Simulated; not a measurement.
# LiTaF6: a relaxation

The task: find the equilibrium cell of LiTaF6.

Program: an electronic-structure code. Level of theory: DFT PBE, scalar-relativistic, plane waves, PAW. These are calculated values, not measurements.

### Step 1. Starting point

The structure is trigonal, space group R-3 (No. 148). Conventional cell: a = 5.169 Å, b = 5.169 Å, c = 13.578 Å, α = 90.00°, β = 90.00°, γ = 120.00°. Around Li (site symmetry -3) lie 6 F at 1.99 Å. Ta (site symmetry -3) is surrounded by 6 F at 1.91 Å. F (site symmetry 1) has 1 Ta at 1.91 Å and 1 Li at 1.99 Å as nearest neighbours.

Structure file:

```
Li Ta F
1.0
     2.58467    1.49226    4.52600
    -2.58467    1.49226    4.52600
     0.00000   -2.98452    4.52600
Li Ta F
1 1 6
Direct
  0.50000 0.50000 0.50000
  0.00000 0.00000 0.00000
  0.64967 0.24539 0.86097
  0.24539 0.86097 0.64967
  0.86097 0.64967 0.24539
  0.35033 0.75461 0.13903
  0.75461 0.13903 0.35033
  0.13903 0.35033 0.75461
```

Source of the structure: the Materials Project (structure only).

### Step 2. Quick check of gap, pressure and forces

The input, input.yaml:

```yaml
crystal:
  lattice:
    - [2.5846681548, 1.4922588549, 4.5260013833]
    - [-2.5846681548, 1.4922588549, 4.5260013833]
    - [0.0, -2.9845177099, 4.5260013833]
  atoms:
    - { symbol: Li, position: [0.5, 0.5, 0.5] }
    - { symbol: Ta, position: [0.0, 0.0, 0.0] }
    - { symbol: F, position: [0.64967097, 0.24539065, 0.86097381] }
    - { symbol: F, position: [0.24539065, 0.86097381, 0.64967097] }
    - { symbol: F, position: [0.86097381, 0.64967097, 0.24539065] }
    - { symbol: F, position: [0.35032903, 0.75460935, 0.13902619] }
    - { symbol: F, position: [0.75460935, 0.13902619, 0.35032903] }
    - { symbol: F, position: [0.13902619, 0.35032903, 0.75460935] }
basis:
  ecutwfc: 420
kpoints:
  mp_grid: { grid: [6, 6, 6] }
hamiltonian:
  xc: pbe
scf:
  occupations: { method: gaussian, width: 0.1 }
output:
  forces: true
  stress: true
  eigenvalues: true
```

On the command line:

```sh
> dft run input.yaml --threads 4 --pin off --max-ram 9216MiB --backend cpu --events-out ev --progress --plain --runs-dir out
```

The program printed:

```text
Warning: RAYON_NUM_THREADS=4 ignored (pool sized by the plan → 4); use --threads N
Engine: dft, aarch64-unknown-linux-gnu
Pseudopotentials: kind: paw
Pseudopotential: Li, paw, valence charge 3, recommended cutoff 420 eV (normal), Li.paw
Pseudopotential: Ta, paw, valence charge 13, recommended cutoff 420 eV (normal), Ta.paw
Pseudopotential: F, paw, valence charge 7, recommended cutoff 420 eV (normal), F.paw
Functional definition: PBE
  parameter kappa = 0.804
  parameter beta = 0.06672455060314922
  exchange = pbe_x(kappa = kappa, mu = beta*pi^2/3)
  correlation = pbe_c(beta = beta)
Crystal: 8 atoms, lattice volume = 104.741 Å³
Basis set: ecut = 420 eV, 2037 PW (Γ), exchange–correlation on 80×80×80 points (8 copies of the dense FFT grid, shifted against one another)
Bands: 37, of which v1, the nominal top of the filled ones, is band 29 counted from 1 (28 counted from 0)
Symmetry: 6 space group operations
Space group: R-3 (ITA 148), of the structure as read, at distance tolerance 4.7e-5 Å
k-points: 40 of 216
Non-local potential: Li, projectors of the file, l = 0: 3, l = 1: 2, l = 2: 1
Non-local potential: Ta, projectors of the file, l = 0: 3, l = 1: 2, l = 2: 2, l = 3: 1
Non-local potential: F, projectors of the file, l = 0: 2, l = 1: 2, l = 2: 1
PAW form: soft (Blöchl's): semilocal exchange-correlation on the pseudo side does not see the compensation charge
PAW one-centre angular grid: Li, 110 points (default); XC on 64 Gauss nodes
PAW one-centre angular grid: Ta, 590 points (default); XC on 64 Gauss nodes
PAW one-centre angular grid: F, 110 points (default); XC on 64 Gauss nodes
Initial density: superposition of atomic densities (neutral atoms: chi_scale 0, normalization atom), corrected by the library's trained network
Initial wavefunctions: pseudopotential atomic-orbital guess
Functional: x = pbe(κ = 0.804, μ = 0.2195149727645171), c = pbe(β = 0.06672455060314922)
SCF iter   1: F=—  HF=-14996.461819 eV  |F-HF|=—  |Δ(HF+E_count)|=         —  Δρ=1.03e-3  dr2=3.32e-4  ethr=1.77e-3  ⟨swp⟩=5.7  Hψ=6215  notcnv=0  defer=23
preconditioner: auto → Resta (q_TF=auto, 2.472 Å⁻¹)  ε∞=3.5  [insulator: Δε(μ)=6.502 eV  Ē_g=15.996 eV  σ=0.100 eV  W_gap=1.00  n_scr=26 (ndim 8)  ℏωp=25.1 eV  f_vac=0.186  D(μ)=0.00/eV (n_scr^D=0)  ε∞_Penn≈3.5]
SCF iter   2: F=—  HF=-14996.463658 eV  |F-HF|=—  |Δ(HF+E_count)|=   1.84e-3  Δρ=5.76e-4  dr2=1.57e-4  ethr=5.72e-7  ⟨swp⟩=2.5  Hψ=3205  notcnv=0  defer=28
SCF iter   3: F=—  HF=-14996.463937 eV  |F-HF|=—  |Δ(HF+E_count)|=   2.79e-4  Δρ=4.04e-4  dr2=1.16e-4  ethr=2.70e-7  ⟨swp⟩=2.0  Hψ=2337  notcnv=0
automatic band count: iteration 3 solves 36 bands in place of 37: the levels show a gap, and the empty bands left out lie too high to hold charge; the band table lists the bands solved (type scf.n_extra_bands for more)
SCF iter   4: F=—  HF=-14996.463920 eV  |F-HF|=—  |Δ(HF+E_count)|=   1.70e-5  Δρ=1.12e-4  dr2=8.06e-6  ethr=2.00e-7  ⟨swp⟩=2.9  Hψ=2615  notcnv=0
SCF iter   5: F=—  HF=-14996.463915 eV  |F-HF|=—  |Δ(HF+E_count)|=   5.23e-6  Δρ=1.75e-5  dr2=3.63e-7  ethr=1.39e-8  ⟨swp⟩=2.0  Hψ=2127  notcnv=0
SCF iter   6: F=-14996.463915 eV  HF=-14996.463915 eV  |F-HF|=2.70e-8  |Δ(HF+E_count)|=   2.00e-7  Δρ=8.64e-6  dr2=5.45e-8  ethr=1.72e-10  ⟨swp⟩=6.8  Hψ=5561  notcnv=0
SCF 1 converged in 6 iterations: F = -14996.463915 eV  dr2 = 5.45e-8
SCF converged after 6 iterations
Free energy (F): -14996.463915 eV
Harris-Foulkes:  -14996.463915 eV  (|F-HF|=2.70e-8)
Internal energy: -14996.463915 eV  (E = F + TS)
E sigma→0 (E₀):  -14996.463915 eV
Fermi energy:    3.591624 eV
--- Per-component energies (eV) ---
  E_band       = -677.258273
  E_kinetic    = 1620.898643
  E_local      = -5240.901808  (includes V_loc(G=0)·N_el)
  E_nonlocal   = 421.131371
  E_hartree    = 1935.989450
  E_xc         = -705.689602
  E_vxc        = -828.256556  (∫ρ·V_xc dr)
  E_paw        = -9620.982267  (= ΣΔE_a)
  E_vpaw       = -522.127480  (= ΣTr[D̂ρ^β])
  E_aug_tail   = 0.012440  (compensation charges beyond the density's cutoff)
  E_ewald      = -3406.922141
  E_smearing   = -0.000000  (= −TS)
  E_closure    = 0.000000  (closes the sum)
  Σ components = -14996.463915   (vs F -14996.463915, Δ=0.00e0)
--- Forces (eV/Å), atoms counted from 1 ---
  atom   1  Li     0.00000000     0.00000000    -0.00000000
  atom   2  Ta     0.00000000    -0.00000000    -0.00000000
  atom   3  F     -0.08768903    -0.03718777    -0.05386524
  atom   4  F      0.01163896     0.09453481    -0.05386524
  atom   5  F      0.07605006    -0.05734704    -0.05386524
  atom   6  F      0.08768903     0.03718777     0.05386524
  atom   7  F     -0.01163896    -0.09453481     0.05386524
  atom   8  F     -0.07605006     0.05734704     0.05386524
  max |Σ_I F_I| component: 2.78e-17 eV/Å
--- Stress (GPa, compression-positive) ---
        3.605823      -0.000001      -0.000000
        0.000001       3.605823      -0.000000
       -0.000000      -0.000000       3.664214
  P = ⅓ Tr σ = 3.6253 GPa (36.253 kbar)
--- Band table (eV; the first three rows and the last of 40) ---
  k-point 0: bands = ["-65.7647", "-39.8128", "-32.4372", "-32.4372", "-32.4313", "-20.0440", "-19.6333", "-19.6333", "-18.9685", "-18.9428", "-18.9428", "-2.9043", "-2.7796", "-2.7796", "-2.4094", "-2.2096", "-2.2096", "-1.5098", "-1.5098", "-1.3450", "-0.4239", "-0.0639", "-0.0639", "0.0549", "0.0842", "0.0842", "0.0892", "0.3408", "0.3408", "6.9197", "6.9319", "6.9319", "9.1319", "11.8768", "11.8768", "14.1238"]
  k-point 1: bands = ["-65.7647", "-39.8128", "-32.4378", "-32.4373", "-32.4313", "-20.0033", "-19.6533", "-19.6442", "-18.9890", "-18.9462", "-18.9286", "-2.8659", "-2.8575", "-2.8159", "-2.3759", "-2.2699", "-2.2052", "-1.5211", "-1.2713", "-1.1156", "-0.4530", "-0.2081", "-0.1780", "-0.0428", "0.0293", "0.0570", "0.1374", "0.3263", "0.3362", "6.9115", "6.9193", "6.9386", "9.4806", "11.7444", "11.7922", "14.1990"]
  k-point 2: bands = ["-65.7647", "-39.8128", "-32.4389", "-32.4375", "-32.4313", "-19.9111", "-19.6887", "-19.6637", "-19.0864", "-18.9197", "-18.8945", "-3.0418", "-2.9522", "-2.8136", "-2.2764", "-2.0624", "-2.0075", "-1.5859", "-1.0509", "-0.7505", "-0.6817", "-0.4818", "-0.4694", "-0.0054", "0.0120", "0.0404", "0.1617", "0.2345", "0.2996", "6.8671", "6.9007", "6.9597", "10.3253", "11.5668", "11.6674", "13.3842"]
  k-point 39: bands = ["-65.7647", "-39.8128", "-32.4373", "-32.4373", "-32.4329", "-19.8801", "-19.6809", "-19.6809", "-19.1518", "-18.8868", "-18.8868", "-3.1159", "-3.1159", "-2.6372", "-1.9557", "-1.9343", "-1.9343", "-1.4934", "-0.9976", "-0.9976", "-0.9657", "-0.4014", "-0.4014", "-0.1450", "-0.0379", "0.0709", "0.0709", "0.1752", "0.1752", "6.9442", "7.0034", "7.0034", "11.0498", "11.5572", "11.5572", "11.9066"]
```

Wall time 1.7 s (4 threads of Arm Neoverse V2, shared host); peak memory 0.48 GiB.

The probe gives pressure 3.6 GPa, largest force 0.11 eV/Å, gap on this mesh 6.50 eV.

(Continued in part 2 of 3.)
